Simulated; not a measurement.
# TaSnO3: under pressure, part 3 of 3

The task, for TaSnO3: follow cell and modes under pressure.

DFT PBEsol, scalar-relativistic, plane waves, PAW. Earlier steps stand in the parts before.

### 7 Elastic constants at 6 GPa

input.yaml reads:

```yaml
crystal:
  lattice:
    - [3.9896287485, 0.0, 0.0]
    - [0.0, 3.9896287485, 0.0]
    - [0.0, 0.0, 3.9896287485]
  atoms:
    - { symbol: Ta, position: [0.5, 0.5, 0.5] }
    - { symbol: Sn, position: [0.0, 0.0, 0.0] }
    - { symbol: O, position: [0.0, 0.5, 0.5] }
    - { symbol: O, position: [0.5, 0.0, 0.5] }
    - { symbol: O, position: [0.5, 0.5, 0.0] }
basis:
  ecutwfc: 420
kpoints:
  mp_grid: { grid: [10, 10, 10] }
hamiltonian:
  xc: pbesol
scf:
  occupations: { method: fermi_dirac, width: 0.15 }
output:
  forces: true
  stress: true
  eigenvalues: true
elastic:
  mode: relaxed_ion
  amplitude: 0.005
  stencil: two_point
```

On the command line:

```bash
> dft run input.yaml --threads 1 --pin off --max-ram 3072MiB --backend cpu --events-out ev --progress --plain --runs-dir out
```

Log, shortened:

```text
Warning: RAYON_NUM_THREADS=1 ignored (pool sized by the plan → 1); use --threads N
band count auto-derived: 30 (N_el = 45.0; filled up to band 23; 28 by the electrons, moments and atoms)
[...]
Pseudopotentials: kind: paw
Pseudopotential: Ta, paw, valence charge 13, recommended cutoff 420 eV (normal), Ta.paw
Pseudopotential: Sn, paw, valence charge 14, recommended cutoff 420 eV (normal), Sn.paw
[...]
     5.000e-3      -3.9078      -17441.2644852       9   68618   1267   relax 0 steps, max|allowed force component| 5.13e-30 eV/Å
  strain η (Voigt 23):  stress-route row diagonal C_44 = 5.20 GPa, energy-path curvature d²(F+E_count+ΔE)/dδ²/Ω₀ = 8.42 GPa
         δ    σ_23 (GPa)             F (eV)   n_scf  n_hpsi   n_pw
    -5.000e-3      -0.0260      -17441.2546904       9  108863   1262   relax 0 steps, max|allowed force component| 4.89e-30 eV/Å
     5.000e-3       0.0260      -17441.2546904       9   99939   1262   relax 0 steps, max|allowed force component| 9.86e-30 eV/Å
```

Wall time 37 s (1 thread of Intel Xeon 6975P-C (Granite Rapids), shared host); peak memory 0.63 GiB.

The cell stands under 6.0 GPa, so these are stress–strain coefficients at that pressure.

### 8 Pressure by pressure

– marks what wasn't computed in this session; modes, where two pressures or more have them, stand by rank, without the LO field. With fixed occupations a gap that closes under pressure can go unseen.

|  | 0 GPa | 2 GPa | 6 GPa |
| --- | --- | --- | --- |
| volume (Å³/atom) | 13.05 | 12.93 | 12.70 |
| gap on the mesh (eV) | 0.00 | 0.00 | 0.00 |
| mode 1 (cm⁻¹) | 35i | 29i | 8i |
| mode 4 (cm⁻¹) | 254 | 253 | 252 |
| mode 7 (cm⁻¹) | 266 | 266 | 265 |
| mode 10 (cm⁻¹) | 552 | 568 | 599 |
| C11 (GPa) | – | 396 | 430 |
| C12 (GPa) | – | 123 | 132 |
| C44 (GPa) | – | 7 | 5 |
| B, Voigt (GPa) | – | 214 | 231 |

### 9 Summary of results

The summary covers parts 1 to 3.

| quantity | value |
| --- | --- |
| optical modes at Γ at 2 GPa | 29i to 568 cm⁻¹ |
| C11, C12, C44 (relaxed-ion at 2 GPa) | 396, 123, 7 GPa |
| optical modes at Γ at 6 GPa | 8i to 599 cm⁻¹ |
| C11, C12, C44 (relaxed-ion at 6 GPa) | 430, 132, 5 GPa |
| volume at 6 GPa | 0.973 of that at rest |

What this shows: 3 of the 12 optical modes at Γ at 2 GPa are imaginary, down to 29i cm⁻¹: the structure is a saddle point and would distort without enlarging its cell. Stability against strain at 2 GPa is too close to call: the least eigenvalue, 6.9 GPa, is small, and the k mesh of this metal was not tested. Stability against strain at 6 GPa is too close to call: the least eigenvalue, 5.2 GPa, is small, and the k mesh of this metal was not tested. At 6 GPa the volume is 2.7 % smaller. From 0 to 6 GPa the highest mode moves by +46 cm⁻¹ and the lowest goes from 35i to 8i cm⁻¹. Other phases may be more stable at such pressures. The runs treat Ta without spin-orbit coupling. The final runs have no spin polarisation, so a magnetic state may lie lower. For a metal these values are sensitive to the k mesh.
